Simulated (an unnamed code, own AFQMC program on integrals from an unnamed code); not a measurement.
# HBrF (doublet): quantum Monte Carlo beside coupled cluster at distance Br1–H2 along a hydrogen transfer = 1.504 Å, cc-pVTZ, part 2 of 2

unnamed code, Gaussian basis, and an in-house AFQMC program on its integrals; all values are calculated; cc-pVTZ, frozen cores. Earlier steps stand in the parts before.

## Step 8: wB97M-V (unrestricted)

in.yaml reads:

```yaml
crystal:
  periodic: [false, false, false]
  atoms:
    - {symbol: Br, position_ang: [0.000000, 0.000000, -1.372667]}
    - {symbol: H, position_ang: [0.000000, 0.000000, 0.131333]}
    - {symbol: F, position_ang: [0.000000, 0.000000, 1.241333]}
basis:
  gaussian: {orbitals: cc-pVTZ}
magnetization: {spin_polarized: true, initial_magnetization: 1}
hamiltonian: {xc: {name: wB97M-V}}
output: {orbitals: {seedname: orbitals}}
```

On the command line:

```console
> dft run in.yaml --threads 1 --pin off --events-out ev --progress --plain --max-ram 8192MiB --backend cpu
```

What it wrote, cut to the lines that bear on the results:

```text
Functional definition: wB97M-V
  name "wB97M-V"
  cite "Mardirossian & Head-Gordon, J. Chem. Phys. 144, 214110 (2016) doi:10.1063/1.4952647"
  cite "Becke, J. Chem. Phys. 107, 8554 (1997) doi:10.1063/1.475007"
  cite "Vydrov & Van Voorhis, J. Chem. Phys. 133, 244103 (2010) doi:10.1063/1.3521275"
  # Of w^i u^j: cxij and so on, Table III.
[...]
  gx(w, u) = 1 - cx + cx01*u + cx10*w
  gss(w, u) = css00 + css04*u^4 + css10*w + css20*w^2 + css43*w^4*u^3
  gos(w, u) = cos00 + cos10*w + (cos20 + cos21*u)*w^2 + (cos60 + cos61*u)*w^6
[...]
      + integral(e_c_pw_mod_opposite_spin*gos(b97_w_opposite, b97_u_opposite)) + vv10(b, c)
602 factors; their error is unknown
99 factors; integrals over basis functions are off by at most 4.5e-5 eV
[...]
mean field -72774.48354653 eV, -2674.4129420184 hartree, gradient 8.3e-6 eV, S^2 0.758661; 2 other end points of the search recorded, 0 dependent functions left out
reference -72774.48357136 eV, -2674.4129429307 hartree; 23, 22 occupied and 64, 65 virtual orbitals, 602 factors
Total energy: -72774.48357136 eV, -2674.4129429307 hartree
```

Run time: 41 s. Hardware: 1 thread of AMD EPYC 7R13 (Zen 3), shared host; peak memory 1.7 GiB.

From the report: ⟨S²⟩ of the determinant 0.759 (pure doublet: 0.75).

## Step 9: B2PLYP (unrestricted)

Changes to in.yaml since step 8:

```diff
@@ -9,3 +9,3 @@
 magnetization: {spin_polarized: true, initial_magnetization: 1}
-hamiltonian: {xc: {name: wB97M-V}}
-output: {orbitals: {seedname: orbitals}}
+hamiltonian: {xc: {name: B2PLYP}}
+correlation: {electrons: outside_noble_gas}
```

Launched as before.

What it wrote, cut to the lines that bear on the results:

```text
Functional definition: B2PLYP
  name "B2PLYP"
  cite "Grimme, J. Chem. Phys. 124, 034108 (2006) doi:10.1063/1.2148954"
  cite "Becke, Phys. Rev. A 38, 3098 (1988) doi:10.1103/PhysRevA.38.3098"
  cite "Lee, Yang & Parr, Phys. Rev. B 37, 785 (1988) doi:10.1103/PhysRevB.37.785"
[...]
552 factors; integrals over basis functions are off by at most 1.3e-3 eV
[...]
mean field -72762.72417019 eV, -2673.9807929087 hartree, gradient 2.2e-6 eV, S^2 0.769734; 6 other end points of the search recorded, 0 dependent functions left out
15 core orbitals not correlated: weight in the atoms' cores, before any rotation towards them, 1.000 or more for the frozen orbitals, at most 0.000 for the correlated occupied ones
reference -72762.72426624 eV, -2673.9807964386 hartree; 8, 7 occupied and 64, 65 virtual orbitals, 552 factors
second order -13.72424440 eV of doubles, -0.00000000 eV of singles
Total energy: -72766.42981223 eV, -2674.1169727420 hartree
```

It took 14 s on 1 thread of AMD EPYC 7R13 (Zen 3), shared host; peak memory 1.7 GiB.

From the report: ⟨S²⟩ of the determinant 0.770 (pure doublet: 0.75).

## Step 10: Phaseless AFQMC, CISD trial on UHF

It reads the integrals that the CCSD(T) run on this determinant wrote.

On the command line:

```console
> afqmc ham --method phaseless --trial cisd --walkers 2500 --populations 20 --least-time 60 --time-step 0.005 --steps-per-block 50 --equilibration-blocks 28 --max-blocks 4000 --target-error 0.00023 --factor-cut 1e-05 --start spin_pure --seed 7243 --release-times 0.24,0.51,0.99,1.5 --release-step 0.03 --release-every 4 --taylor-order 6
```

What it wrote:

```text
orbitals 72  electrons 8 7  factors 490 of 552
reference energy -2672.42346665 Eh
CCSD correlation -0.44330889 Eh in 11 cycles, weight of the determinant in the CISD state 0.8734
energy of the start -2672.862486 Eh
 block  time / (1/Eh)  mean weight  energy / Eh
     1     0.250  0.9988  -2672.862764
     2     0.500  0.9997  -2672.868942
     3     0.750  0.9996  -2672.875154
     4     1.000  1.0001  -2672.876909
     5     1.250  0.9995  -2672.878511
     6     1.500  0.9994  -2672.880928
     7     1.750  1.0000  -2672.880939
     8     2.000  1.0004  -2672.881950
     9     2.250  0.9998  -2672.881620
    10     2.500  0.9997  -2672.881266
    11     2.750  1.0001  -2672.881323
    13     3.250  1.0001  -2672.881570
    15     3.750  1.0003  -2672.881972
    17     4.250  1.0001  -2672.882099
    19     4.750  1.0005  -2672.882096
    21     5.250  0.9993  -2672.883752
    23     5.750  1.0001  -2672.881871
    25     6.250  1.0006  -2672.882125
    27     6.750  0.9993  -2672.882225
    29     7.250  1.0002  -2672.881850
    31     7.750  1.0001  -2672.882961
    33     8.250  0.9998  -2672.882159
    35     8.750  1.0000  -2672.880542
    37     9.250  1.0007  -2672.879630
    39     9.750  0.9994  -2672.880236
    41    10.250  1.0006  -2672.881312
    43    10.750  1.0001  -2672.882526
    45    11.250  1.0007  -2672.880803
    47    11.750  1.0007  -2672.880370
    49    12.250  1.0005  -2672.882417
    51    12.750  1.0005  -2672.880479
    53    13.250  0.9990  -2672.878321
    55    13.750  1.0001  -2672.881649
    57    14.250  1.0006  -2672.881354
    59    14.750  1.0000  -2672.881395
    61    15.250  0.9991  -2672.879385
    63    15.750  1.0003  -2672.881416
    65    16.250  0.9993  -2672.880437
    67    16.750  1.0010  -2672.883128
    69    17.250  1.0006  -2672.880819
    71    17.750  1.0003  -2672.880198
    73    18.250  1.0007  -2672.880563
    75    18.750  1.0000  -2672.881547
    77    19.250  0.9997  -2672.879976
    79    19.750  1.0003  -2672.879849
    81    20.250  1.0002  -2672.882059
    83    20.750  1.0002  -2672.880034
    85    21.250  0.9996  -2672.882693
    87    21.750  0.9994  -2672.881330
error from the spread of 20 populations
released: time / (1/Eh)  energy / Eh  error  mean overlap
  0.24  -2672.881680  0.000223  0.9966
  0.51  -2672.881950  0.000325  0.9899
  0.99  -2672.882315  0.000307  0.9783
  1.50  -2672.882289  0.000274  0.9678
energy -2672.881175 +/- 0.000219 Eh
```

Energy -72732.8021 ± 0.0059 eV. Caveats: constraint bias not in the error.

## Step 11: Phaseless AFQMC, single-determinant trial on UHF

It reads the integrals that the CCSD(T) run on this determinant wrote.

On the command line:

```console
> afqmc ham --method phaseless --trial hf --walkers 2500 --populations 20 --least-time 40 --time-step 0.005 --steps-per-block 20 --equilibration-blocks 112 --max-blocks 4000 --target-error 0.00115 --factor-cut 1e-05 --start spin_pure --seed 6676 --taylor-order 6
```

What it wrote:

```text
orbitals 72  electrons 8 7  factors 490 of 552
reference energy -2672.42346665 Eh
CCSD correlation -0.44330889 Eh in 11 cycles, weight of the determinant in the CISD state 0.8734
energy of the start -2672.425230 Eh
 block  time / (1/Eh)  mean weight  energy / Eh
     1     0.100  1.0035  -2672.600879
     2     0.200  1.0039  -2672.684187
     3     0.300  1.0043  -2672.737098
     4     0.400  1.0030  -2672.767424
     5     0.500  1.0014  -2672.795859
     6     0.600  1.0018  -2672.809999
     7     0.700  1.0020  -2672.828111
     8     0.800  1.0015  -2672.840671
     9     0.900  1.0011  -2672.850002
    10     1.000  1.0008  -2672.857962
    15     1.500  1.0000  -2672.863405
    22     2.200  1.0009  -2672.878066
    29     2.900  1.0003  -2672.880567
    36     3.600  1.0004  -2672.897121
    43     4.300  1.0004  -2672.881013
    50     5.000  0.9994  -2672.882280
    57     5.700  0.9995  -2672.873817
    64     6.400  0.9992  -2672.882211
    71     7.100  1.0006  -2672.884578
    78     7.800  0.9999  -2672.886296
    85     8.500  0.9996  -2672.877671
    92     9.200  0.9998  -2672.878238
    99     9.900  0.9994  -2672.885148
   106    10.600  1.0004  -2672.885636
   113    11.300  1.0006  -2672.878324
   120    12.000  0.9996  -2672.888953
   127    12.700  1.0013  -2672.877037
   134    13.400  0.9999  -2672.886537
   141    14.100  1.0003  -2672.874350
   148    14.800  1.0003  -2672.879394
   155    15.500  1.0005  -2672.873197
   162    16.200  1.0003  -2672.873204
   169    16.900  0.9998  -2672.873377
   176    17.600  1.0000  -2672.871977
   183    18.300  1.0002  -2672.869738
   190    19.000  1.0001  -2672.869632
   197    19.700  1.0001  -2672.884925
   204    20.400  1.0010  -2672.875672
   211    21.100  1.0002  -2672.878331
   218    21.800  1.0006  -2672.877552
   225    22.500  0.9997  -2672.875345
   232    23.200  1.0001  -2672.876610
   239    23.900  0.9997  -2672.886541
   246    24.600  0.9995  -2672.873326
   253    25.300  1.0007  -2672.883072
   260    26.000  1.0001  -2672.869602
   267    26.700  1.0003  -2672.865331
   274    27.400  1.0000  -2672.869042
   281    28.100  1.0004  -2672.869216
   288    28.800  1.0007  -2672.869723
   295    29.500  1.0007  -2672.872795
   302    30.200  0.9997  -2672.862664
error from the spread of 20 populations
energy -2672.876385 +/- 0.001097 Eh
```

Energy -72732.6717 ± 0.0298 eV. Caveats: constraint bias not in the error.

## Step 12: AFQMC on the ladder

On the UHF determinant, counted from CCSDT(Q) (a yardstick, not exact):

```
                                                              level  energy (eV)  from CCSDT(Q) (meV)  statistical error (meV)
                                                                 HF  -72720.3472             +12484.2                                  
                                                                MP2  -72731.7098              +1121.5                                  
                                                               CCSD  -72732.4102               +421.1                                  
                                                            CCSD(T)  -72732.7904                +40.9                                  
                                                           CCSDT(Q)  -72732.8313                  0.0                                  
              Phaseless AFQMC, CISD trial, step 0.005, 2500 walkers  -72732.8021                +29.3                      5.9
Phaseless AFQMC, single-determinant trial, step 0.005, 2500 walkers  -72732.6717               +159.6                     29.8
```

The functionals' totals stand on their own zeros and serve differences with other points: PBE -72766.478 eV; r2SCAN -72777.901 eV; PBE0 -72768.624 eV; B3LYP -72780.255 eV; wB97M-V -72774.484 eV; B2PLYP -72766.430 eV.

## Step 13: What came out

What follows sums up all 2 parts.

| quantity | value |
| --- | --- |
| CCSD(T) on UHF from CCSDT(Q) | +40.9 meV |
| Phaseless AFQMC, CISD trial on UHF from CCSDT(Q) | +29.3 ± 5.9 meV |
| Phaseless AFQMC, single-determinant trial on UHF from CCSDT(Q) | +159.6 ± 29.8 meV |

On UHF the phaseless walk with the CISD trial lies +29.3 meV from CCSDT(Q), 5 times its error bar. A single-determinant trial moves the result by +130.4 meV. Error bars are statistical and leave out the constraint, the time step and what remains of the start.
